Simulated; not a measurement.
# AlAsH₂ (triplet): PBE, r2SCAN, PBE0, B3LYP, BHLYP, wB97M-V over vertical spin and charge gaps, cc-pVDZ, part 2 of 3

Gaussian basis; cc-pVDZ, all electrons in the functionals. The steps go on from the part before.

## 14. PBE0, charge 0, quintet

Input file in.yaml:

```yaml
crystal:
  periodic: [false, false, false]
  atoms:
    - {symbol: Al, position_ang: [0.000000, -0.143301, 1.790435]}
    - {symbol: As, position_ang: [0.000000, 0.054308, -0.667817]}
    - {symbol: H, position_ang: [0.000000, 1.258720, 2.580257]}
    - {symbol: H, position_ang: [0.000000, -1.459507, -0.868621]}
basis:
  gaussian: {orbitals: cc-pVDZ}
magnetization: {spin_polarized: true, initial_magnetization: 4}
hamiltonian: {xc: {name: PBE0}}
output: {forces: true, orbitals: {seedname: orbitals}}
```

The run is started by

```sh
$ dft run in.yaml --threads 1 --pin off --events-out ev --progress --plain --max-ram 4096MiB --backend cpu
```

Log:

```text
Functional definition: PBE0
  name "PBE0"
  cite "Adamo & Barone, J. Chem. Phys. 110, 6158 (1999) doi:10.1063/1.478522"
  cite "Perdew, Burke & Ernzerhof, Phys. Rev. Lett. 77, 3865 (1996) doi:10.1103/PhysRevLett.77.3865"
  parent pbe
  parameter a = 0.25
  parameter kappa = 0.804
  parameter beta = 0.06672455060314922
  exchange = (1 - a)*pbe_x(kappa = kappa, mu = beta*pi^2/3) + a*exact_x
  correlation = pbe_c(beta = beta)
597 factors; integrals over basis functions are off by at most 1.3e-3 eV
mean field evaluation 1: about -67453.4921 eV, gradient 7.1e0 eV
mean field evaluation 2: about -67453.1934 eV, gradient 8.8e0 eV
mean field evaluation 4: about -67454.1211 eV, gradient 4.0e-1 eV
mean field evaluation 8: about -67454.1502 eV, gradient 5.2e-2 eV
mean field evaluation 16: about -67454.1503 eV, gradient 1.2e-4 eV
mean field -67454.15027647 eV, -2478.8943005951 hartree, gradient 1.7e-5 eV, S^2 6.007529; 0 other end points of the search recorded, 0 dependent functions left out
the calculation of the forces begins
reference -67454.15030416 eV, -2478.8943016125 hartree; 26, 22 occupied and 29, 33 virtual orbitals, 597 factors
Total energy: -67454.15030416 eV, -2478.8943016125 hartree
Atom 0 at     0.000000    -0.143301     1.790435 Å, force     0.000000    -0.952043     2.227611 eV/Å
Atom 1 at     0.000000     0.054308    -0.667817 Å, force    -0.000000     0.496424    -1.937139 eV/Å
Atom 2 at     0.000000     1.258720     2.580257 Å, force    -0.000000     0.517814    -0.237472 eV/Å
Atom 3 at     0.000000    -1.459507    -0.868621 Å, force    -0.000000    -0.062195    -0.053000 eV/Å
Dipole moment:    -0.000000     0.006716    -0.674534 e Å
```

Wall time 2.5 s (1 thread of AMD EPYC 7R13, shared host).

From the report: ⟨S²⟩ of the determinant 6.008 (pure quintet: 6.00).

From charge 0, triplet: +82.7 kcal/mol.

The fields below are evaluated on a grid from the run's orbitals.

Frontier orbitals at PBE0/cc-pVDZ (alpha spin), with the share of their density that lies nearest to each atom:

| orbital | energy (eV) | lies on |
| --- | --- | --- |
| HOMO | -3.64 | Al1 72 %; H3 15 %; As2 11 % |
| LUMO | -0.28 | As2 42 %; H4 40 %; H3 10 % |

ELF in a plane through or near 4 of the atoms.

Ten even steps from ' ' (0.00) to '@' (1.00):
```
                                                        
                            ..::....                    
                        ..::==++++==::..                
                        ::==**####**==::                
            ..::..      ::++##%%####++--                
          ::####**::    ::++****======--..              
        --##@@@@@@%%::  ..--::  --....--::..            
        ++@@@@@@@@@@++....::  ++##++  --++++::..        
        **@@@@@@@@@@**--::::..**++##..**%%@@##==        
        --##@@@@@@@@==--++++..::++::++@@@@@@@@%%::      
        ..==%%@@##++..::==**==..  ..%%@@@@@@@@@@--      
          ..--++----++**::++**==--++@@@@@@@@@@@@::      
            ::==::::==**::++**==::==@@@@@@@@@@%%..      
            --++--::++++::****--..::##@@@@@@%%++        
          ..--****++====**##++::    ::==****--..        
            --++##########**--..      ..::..            
            ::--**######++--..                          
              ::--==++==--..                            
                  ......                                
                                                        
```
The map spans 9.8 Å across and 6.8 Å up, centred on the molecule. Atoms in the plane (x, y in Å): Al1 (0.9, 0.6), As2 (-1.1, -0.8), H3 (2.3, -0.2), H4 (-2.1, 0.4).

On the surface of density 0.002 e/bohr³ the electrostatic potential runs from -0.87 V near Al1 to 1.56 V near As2.

The spin density lies nearest to Al1 42 %; As2 41 %; H3 12 %; H4 6 %.

## 15. PBE0, charge 1, doublet

in.yaml: that of step 14 with these lines changed.

```diff
@@ -9,4 +9,5 @@
   gaussian: {orbitals: cc-pVDZ}
-magnetization: {spin_polarized: true, initial_magnetization: 4}
+total_charge: 1
+magnetization: {spin_polarized: true, initial_magnetization: 1}
 hamiltonian: {xc: {name: PBE0}}
-output: {forces: true, orbitals: {seedname: orbitals}}
+output: {orbitals: {seedname: orbitals}}
```

Same command.

Log, shortened:

```text
Functional definition: PBE0
  name "PBE0"
  cite "Adamo & Barone, J. Chem. Phys. 110, 6158 (1999) doi:10.1063/1.478522"
  cite "Perdew, Burke & Ernzerhof, Phys. Rev. Lett. 77, 3865 (1996) doi:10.1103/PhysRevLett.77.3865"
  parent pbe
[...]
597 factors; integrals over basis functions are off by at most 1.3e-3 eV
[...]
mean field -67450.26184823 eV, -2478.7514034930 hartree, gradient 4.9e-6 eV, S^2 0.769606; 2 other end points of the search recorded, 0 dependent functions left out
reference -67450.26187482 eV, -2478.7514044702 hartree; 24, 23 occupied and 31, 32 virtual orbitals, 597 factors
Total energy: -67450.26187482 eV, -2478.7514044702 hartree
```

Wall time 2.3 s (1 thread of AMD EPYC 7R13, shared host).

From the report: ⟨S²⟩ of the determinant 0.770 (pure doublet: 0.75).

From charge 0, triplet: +172.3 kcal/mol.

## 16. PBE0, charge 1, quartet

in.yaml: that of step 15 with these lines changed.

```diff
@@ -10,4 +10,4 @@
 total_charge: 1
-magnetization: {spin_polarized: true, initial_magnetization: 1}
+magnetization: {spin_polarized: true, initial_magnetization: 3}
 hamiltonian: {xc: {name: PBE0}}
-output: {orbitals: {seedname: orbitals}}
+output: {forces: true, orbitals: {seedname: orbitals}}
```

Launched as before.

Log:

```text
Functional definition: PBE0
  name "PBE0"
  cite "Adamo & Barone, J. Chem. Phys. 110, 6158 (1999) doi:10.1063/1.478522"
  cite "Perdew, Burke & Ernzerhof, Phys. Rev. Lett. 77, 3865 (1996) doi:10.1103/PhysRevLett.77.3865"
  parent pbe
  parameter a = 0.25
  parameter kappa = 0.804
  parameter beta = 0.06672455060314922
  exchange = (1 - a)*pbe_x(kappa = kappa, mu = beta*pi^2/3) + a*exact_x
  correlation = pbe_c(beta = beta)
597 factors; integrals over basis functions are off by at most 1.3e-3 eV
mean field evaluation 1: about -67447.8569 eV, gradient 8.3e0 eV
mean field evaluation 2: about -67448.3341 eV, gradient 5.3e0 eV
mean field evaluation 4: about -67448.5326 eV, gradient 3.9e-1 eV
mean field evaluation 8: about -67448.5593 eV, gradient 2.4e-2 eV
mean field evaluation 16: about -67448.5594 eV, gradient 7.9e-5 eV
mean field -67448.55935349 eV, -2478.6888379652 hartree, gradient 7.9e-5 eV, S^2 3.760809; 0 other end points of the search recorded, 0 dependent functions left out
the calculation of the forces begins
reference -67448.55938148 eV, -2478.6888389938 hartree; 25, 22 occupied and 30, 33 virtual orbitals, 597 factors
Total energy: -67448.55938148 eV, -2478.6888389938 hartree
Atom 0 at     0.000000    -0.143301     1.790435 Å, force    -0.000000    -0.659739     1.634071 eV/Å
Atom 1 at     0.000000     0.054308    -0.667817 Å, force    -0.000000     0.249589    -1.235036 eV/Å
Atom 2 at     0.000000     1.258720     2.580257 Å, force     0.000000     0.426955    -0.188662 eV/Å
Atom 3 at     0.000000    -1.459507    -0.868621 Å, force     0.000000    -0.016805    -0.210373 eV/Å
Dipole moment:     0.000000    -0.098565     0.550793 e Å
```

Run time: 2.5 s. Hardware: 1 thread of AMD EPYC 7R13, shared host.

From the report: ⟨S²⟩ of the determinant 3.761 (pure quartet: 3.75).

From charge 0, triplet: +211.6 kcal/mol.

## 17. B3LYP, charge 0, triplet

in.yaml: that of step 16 with these lines changed.

```diff
@@ -9,5 +9,3 @@
   gaussian: {orbitals: cc-pVDZ}
-total_charge: 1
-magnetization: {spin_polarized: true, initial_magnetization: 3}
-hamiltonian: {xc: {name: PBE0}}
-output: {forces: true, orbitals: {seedname: orbitals}}
+magnetization: {spin_polarized: true, initial_magnetization: 2}
+hamiltonian: {xc: {name: B3LYP}}
```

Launched as before.

Log, shortened:

```text
Functional definition: B3LYP
  name "B3LYP"
  cite "Stephens, Devlin, Chabalowski & Frisch, J. Phys. Chem. 98, 11623 (1994) doi:10.1021/j100096a001"
  cite "Becke, Phys. Rev. A 38, 3098 (1988) doi:10.1103/PhysRevA.38.3098"
  cite "Lee, Yang & Parr, Phys. Rev. B 37, 785 (1988) doi:10.1103/PhysRevB.37.785"
  cite "Vosko, Wilk & Nusair, Can. J. Phys. 58, 1200 (1980) doi:10.1139/p80-159"
[...]
597 factors; integrals over basis functions are off by at most 1.3e-3 eV
[...]
mean field -67469.99816056 eV, -2479.4766995932 hartree, gradient 1.2e-5 eV, S^2 2.004357; 1 other end points of the search recorded, 0 dependent functions left out
reference -67469.99837170 eV, -2479.4767073526 hartree; 25, 23 occupied and 30, 32 virtual orbitals, 597 factors
Total energy: -67469.99837170 eV, -2479.4767073526 hartree
```

It took 2.1 s on 1 thread of AMD EPYC 7R13, shared host.

From the report: ⟨S²⟩ of the determinant 2.004 (pure triplet: 2.00).

## 18. B3LYP, charge 0, singlet

in.yaml: that of step 17 with these lines changed.

```diff
@@ -9,3 +9,3 @@
   gaussian: {orbitals: cc-pVDZ}
-magnetization: {spin_polarized: true, initial_magnetization: 2}
+magnetization: {spin_polarized: true, initial_magnetization: 0}
 hamiltonian: {xc: {name: B3LYP}}
```

Launched as before.

Log, shortened:

```text
Functional definition: B3LYP
  name "B3LYP"
  cite "Stephens, Devlin, Chabalowski & Frisch, J. Phys. Chem. 98, 11623 (1994) doi:10.1021/j100096a001"
  cite "Becke, Phys. Rev. A 38, 3098 (1988) doi:10.1103/PhysRevA.38.3098"
  cite "Lee, Yang & Parr, Phys. Rev. B 37, 785 (1988) doi:10.1103/PhysRevB.37.785"
  cite "Vosko, Wilk & Nusair, Can. J. Phys. 58, 1200 (1980) doi:10.1139/p80-159"
[...]
597 factors; integrals over basis functions are off by at most 1.3e-3 eV
[...]
mean field -67470.01926381 eV, -2479.4774751233 hartree, gradient 8.7e-7 eV, S^2 0.434017; 14 other end points of the search recorded, 0 dependent functions left out
reference -67470.01947538 eV, -2479.4774828984 hartree; 24, 24 occupied and 31, 31 virtual orbitals, 597 factors
Total energy: -67470.01947538 eV, -2479.4774828984 hartree
```

Wall time 14 s (1 thread of AMD EPYC 7R13, shared host).

From the report: ⟨S²⟩ of the determinant 0.434 (pure singlet: 0.00).

From charge 0, triplet: -0.5 kcal/mol.

## 19. B3LYP, charge 0, quintet

in.yaml: that of step 18 with these lines changed.

```diff
@@ -9,3 +9,3 @@
   gaussian: {orbitals: cc-pVDZ}
-magnetization: {spin_polarized: true, initial_magnetization: 0}
+magnetization: {spin_polarized: true, initial_magnetization: 4}
 hamiltonian: {xc: {name: B3LYP}}
```

Same command.

Log, shortened:

```text
Functional definition: B3LYP
  name "B3LYP"
  cite "Stephens, Devlin, Chabalowski & Frisch, J. Phys. Chem. 98, 11623 (1994) doi:10.1021/j100096a001"
  cite "Becke, Phys. Rev. A 38, 3098 (1988) doi:10.1103/PhysRevA.38.3098"
  cite "Lee, Yang & Parr, Phys. Rev. B 37, 785 (1988) doi:10.1103/PhysRevB.37.785"
  cite "Vosko, Wilk & Nusair, Can. J. Phys. 58, 1200 (1980) doi:10.1139/p80-159"
[...]
597 factors; integrals over basis functions are off by at most 1.3e-3 eV
[...]
mean field -67466.22204055 eV, -2479.3379297425 hartree, gradient 8.8e-5 eV, S^2 6.006178; 0 other end points of the search recorded, 0 dependent functions left out
reference -67466.22225291 eV, -2479.3379375466 hartree; 26, 22 occupied and 29, 33 virtual orbitals, 597 factors
Total energy: -67466.22225291 eV, -2479.3379375466 hartree
```

It took 2.1 s on 1 thread of AMD EPYC 7R13, shared host.

From the report: ⟨S²⟩ of the determinant 6.006 (pure quintet: 6.00).

From charge 0, triplet: +87.1 kcal/mol.

## 20. B3LYP, charge 1, doublet

in.yaml: that of step 19 with these lines changed.

```diff
@@ -9,3 +9,4 @@
   gaussian: {orbitals: cc-pVDZ}
-magnetization: {spin_polarized: true, initial_magnetization: 4}
+total_charge: 1
+magnetization: {spin_polarized: true, initial_magnetization: 1}
 hamiltonian: {xc: {name: B3LYP}}
```

Launched as before.

Log, shortened:

```text
Functional definition: B3LYP
  name "B3LYP"
  cite "Stephens, Devlin, Chabalowski & Frisch, J. Phys. Chem. 98, 11623 (1994) doi:10.1021/j100096a001"
  cite "Becke, Phys. Rev. A 38, 3098 (1988) doi:10.1103/PhysRevA.38.3098"
  cite "Lee, Yang & Parr, Phys. Rev. B 37, 785 (1988) doi:10.1103/PhysRevB.37.785"
  cite "Vosko, Wilk & Nusair, Can. J. Phys. 58, 1200 (1980) doi:10.1139/p80-159"
[...]
597 factors; integrals over basis functions are off by at most 1.3e-3 eV
[...]
mean field -67462.59995604 eV, -2479.2048205919 hartree, gradient 1.7e-5 eV, S^2 0.760828; 2 other end points of the search recorded, 0 dependent functions left out
reference -67462.60017131 eV, -2479.2048285027 hartree; 24, 23 occupied and 31, 32 virtual orbitals, 597 factors
Total energy: -67462.60017131 eV, -2479.2048285027 hartree
```

Wall time 2.4 s (1 thread of AMD EPYC 7R13, shared host).

From the report: ⟨S²⟩ of the determinant 0.761 (pure doublet: 0.75).

From charge 0, triplet: +170.6 kcal/mol.

## 21. B3LYP, charge 1, quartet

in.yaml: that of step 20 with these lines changed.

```diff
@@ -10,3 +10,3 @@
 total_charge: 1
-magnetization: {spin_polarized: true, initial_magnetization: 1}
+magnetization: {spin_polarized: true, initial_magnetization: 3}
 hamiltonian: {xc: {name: B3LYP}}
```

Launched as before.

Log, shortened:

```text
Functional definition: B3LYP
  name "B3LYP"
  cite "Stephens, Devlin, Chabalowski & Frisch, J. Phys. Chem. 98, 11623 (1994) doi:10.1021/j100096a001"
  cite "Becke, Phys. Rev. A 38, 3098 (1988) doi:10.1103/PhysRevA.38.3098"
  cite "Lee, Yang & Parr, Phys. Rev. B 37, 785 (1988) doi:10.1103/PhysRevB.37.785"
  cite "Vosko, Wilk & Nusair, Can. J. Phys. 58, 1200 (1980) doi:10.1139/p80-159"
[...]
597 factors; integrals over basis functions are off by at most 1.3e-3 eV
[...]
mean field -67460.77558749 eV, -2479.1377762841 hartree, gradient 8.7e-5 eV, S^2 3.759064; 0 other end points of the search recorded, 0 dependent functions left out
reference -67460.77580179 eV, -2479.1377841597 hartree; 25, 22 occupied and 30, 33 virtual orbitals, 597 factors
Total energy: -67460.77580179 eV, -2479.1377841597 hartree
```

Wall time 2.1 s (1 thread of AMD EPYC 7R13, shared host).

From the report: ⟨S²⟩ of the determinant 3.759 (pure quartet: 3.75).

From charge 0, triplet: +212.7 kcal/mol.

## 22. BHLYP, charge 0, triplet

in.yaml: that of step 21 with these lines changed.

```diff
@@ -9,4 +9,3 @@
   gaussian: {orbitals: cc-pVDZ}
-total_charge: 1
-magnetization: {spin_polarized: true, initial_magnetization: 3}
-hamiltonian: {xc: {name: B3LYP}}
+magnetization: {spin_polarized: true, initial_magnetization: 2}
+hamiltonian: {xc: {name: BHLYP}}
```

The command is unchanged.

Log, shortened:

```text
Functional definition: BHLYP
  name "BHLYP"
  cite "Becke, J. Chem. Phys. 98, 1372 (1993) doi:10.1063/1.464304"
  cite "Becke, Phys. Rev. A 38, 3098 (1988) doi:10.1103/PhysRevA.38.3098"
  cite "Lee, Yang & Parr, Phys. Rev. B 37, 785 (1988) doi:10.1103/PhysRevB.37.785"
[...]
597 factors; integrals over basis functions are off by at most 1.3e-3 eV
[...]
mean field -67467.88051257 eV, -2479.3988774649 hartree, gradient 5.1e-5 eV, S^2 2.008444; 1 other end points of the search recorded, 0 dependent functions left out
reference -67467.88065562 eV, -2479.3988827221 hartree; 25, 23 occupied and 30, 32 virtual orbitals, 597 factors
Total energy: -67467.88065562 eV, -2479.3988827221 hartree
```

It took 2 s on 1 thread of AMD EPYC 7R13, shared host.

From the report: ⟨S²⟩ of the determinant 2.008 (pure triplet: 2.00).

## 23. BHLYP, charge 1, quartet

in.yaml: that of step 22 with these lines changed.

```diff
@@ -9,3 +9,4 @@
   gaussian: {orbitals: cc-pVDZ}
-magnetization: {spin_polarized: true, initial_magnetization: 2}
+total_charge: 1
+magnetization: {spin_polarized: true, initial_magnetization: 3}
 hamiltonian: {xc: {name: BHLYP}}
```

Same command.

Log, shortened:

```text
Functional definition: BHLYP
  name "BHLYP"
  cite "Becke, J. Chem. Phys. 98, 1372 (1993) doi:10.1063/1.464304"
  cite "Becke, Phys. Rev. A 38, 3098 (1988) doi:10.1103/PhysRevA.38.3098"
  cite "Lee, Yang & Parr, Phys. Rev. B 37, 785 (1988) doi:10.1103/PhysRevB.37.785"
[...]
597 factors; integrals over basis functions are off by at most 1.3e-3 eV
[...]
mean field -67458.75308015 eV, -2479.0634505104 hartree, gradient 1.8e-5 eV, S^2 3.765724; 0 other end points of the search recorded, 0 dependent functions left out
reference -67458.75322454 eV, -2479.0634558168 hartree; 25, 22 occupied and 30, 33 virtual orbitals, 597 factors
Total energy: -67458.75322454 eV, -2479.0634558168 hartree
```

Wall time 2.1 s (1 thread of AMD EPYC 7R13, shared host).

From the report: ⟨S²⟩ of the determinant 3.766 (pure quartet: 3.75).

From charge 0, triplet: +210.5 kcal/mol.

## 24. wB97M-V, charge 0, triplet

in.yaml: that of step 23 with these lines changed.

```diff
@@ -9,4 +9,4 @@
   gaussian: {orbitals: cc-pVDZ}
-total_charge: 1
-magnetization: {spin_polarized: true, initial_magnetization: 3}
-hamiltonian: {xc: {name: BHLYP}}
+magnetization: {spin_polarized: true, initial_magnetization: 2}
+hamiltonian: {xc: {name: wB97M-V}}
+output: {forces: true, orbitals: {seedname: orbitals}}
```

The command is unchanged.

Log:

```text
Functional definition: wB97M-V
  name "wB97M-V"
  cite "Mardirossian & Head-Gordon, J. Chem. Phys. 144, 214110 (2016) doi:10.1063/1.4952647"
  cite "Becke, J. Chem. Phys. 107, 8554 (1997) doi:10.1063/1.475007"
  cite "Vydrov & Van Voorhis, J. Chem. Phys. 133, 244103 (2010) doi:10.1063/1.3521275"
  # Of w^i u^j: cxij and so on, Table III.
  parameter omega = 0.3/bohr
  parameter cx = 0.15
  parameter cx01 = 1.007
  parameter cx10 = 0.259
  parameter css00 = 0.443
  parameter css04 = -1.437
  parameter css10 = -4.535
  parameter css20 = -3.390
  parameter css43 = 4.278
  parameter cos00 = 1.000
  parameter cos10 = 1.358
  parameter cos20 = 2.924
  parameter cos21 = -8.812
  parameter cos60 = -1.390
  parameter cos61 = 9.142
  parameter b = 6.0
  parameter c = 0.01
  gx(w, u) = 1 - cx + cx01*u + cx10*w
  gss(w, u) = css00 + css04*u^4 + css10*w + css20*w^2 + css43*w^4*u^3
  gos(w, u) = cos00 + cos10*w + (cos20 + cos21*u)*w^2 + (cos60 + cos61*u)*w^6
  exchange = spin_sum(e_x_unif_sr(omega)*gx(b97_w, b97_u_x)) + cx*exact_x_sr(omega) + exact_x_lr(omega)
  correlation = spin_sum(e_c_pw_mod_same_spin*gss(b97_w, b97_u_same))
      + integral(e_c_pw_mod_opposite_spin*gos(b97_w_opposite, b97_u_opposite)) + vv10(b, c)
597 factors; integrals over basis functions are off by at most 1.3e-3 eV
184 factors; integrals over basis functions are off by at most 7.5e-6 eV
mean field evaluation 1: about -67463.6799 eV, gradient 5.6e0 eV
mean field evaluation 2: about -67464.0410 eV, gradient 1.7e0 eV
mean field evaluation 4: about -67464.1007 eV, gradient 3.0e-1 eV
mean field evaluation 8: about -67464.1171 eV, gradient 5.3e-2 eV
mean field evaluation 16: about -67464.1172 eV, gradient 1.4e-4 eV
mean field -67464.11722794 eV, -2479.2605793059 hartree, gradient 1.4e-5 eV, S^2 2.004955; 1 other end points of the search recorded, 0 dependent functions left out
the calculation of the forces begins
reference -67464.11726631 eV, -2479.2605807157 hartree; 25, 23 occupied and 30, 32 virtual orbitals, 597 factors
Total energy: -67464.11726631 eV, -2479.2605807157 hartree
Atom 0 at     0.000000    -0.143301     1.790435 Å, force    -0.000000    -0.063772     0.031391 eV/Å
Atom 1 at     0.000000     0.054308    -0.667817 Å, force     0.000000     0.014262    -0.051604 eV/Å
Atom 2 at     0.000000     1.258720     2.580257 Å, force    -0.000000     0.055468     0.022586 eV/Å
Atom 3 at     0.000000    -1.459507    -0.868621 Å, force     0.000000    -0.005958    -0.002373 eV/Å
Dipole moment:    -0.000000    -0.156366     0.089009 e Å
```

It took 9 s on 1 thread of AMD EPYC 7R13, shared host; peak memory 0.29 GiB.

From the report: ⟨S²⟩ of the determinant 2.005 (pure triplet: 2.00).

(Continued in part 3 of 3.)
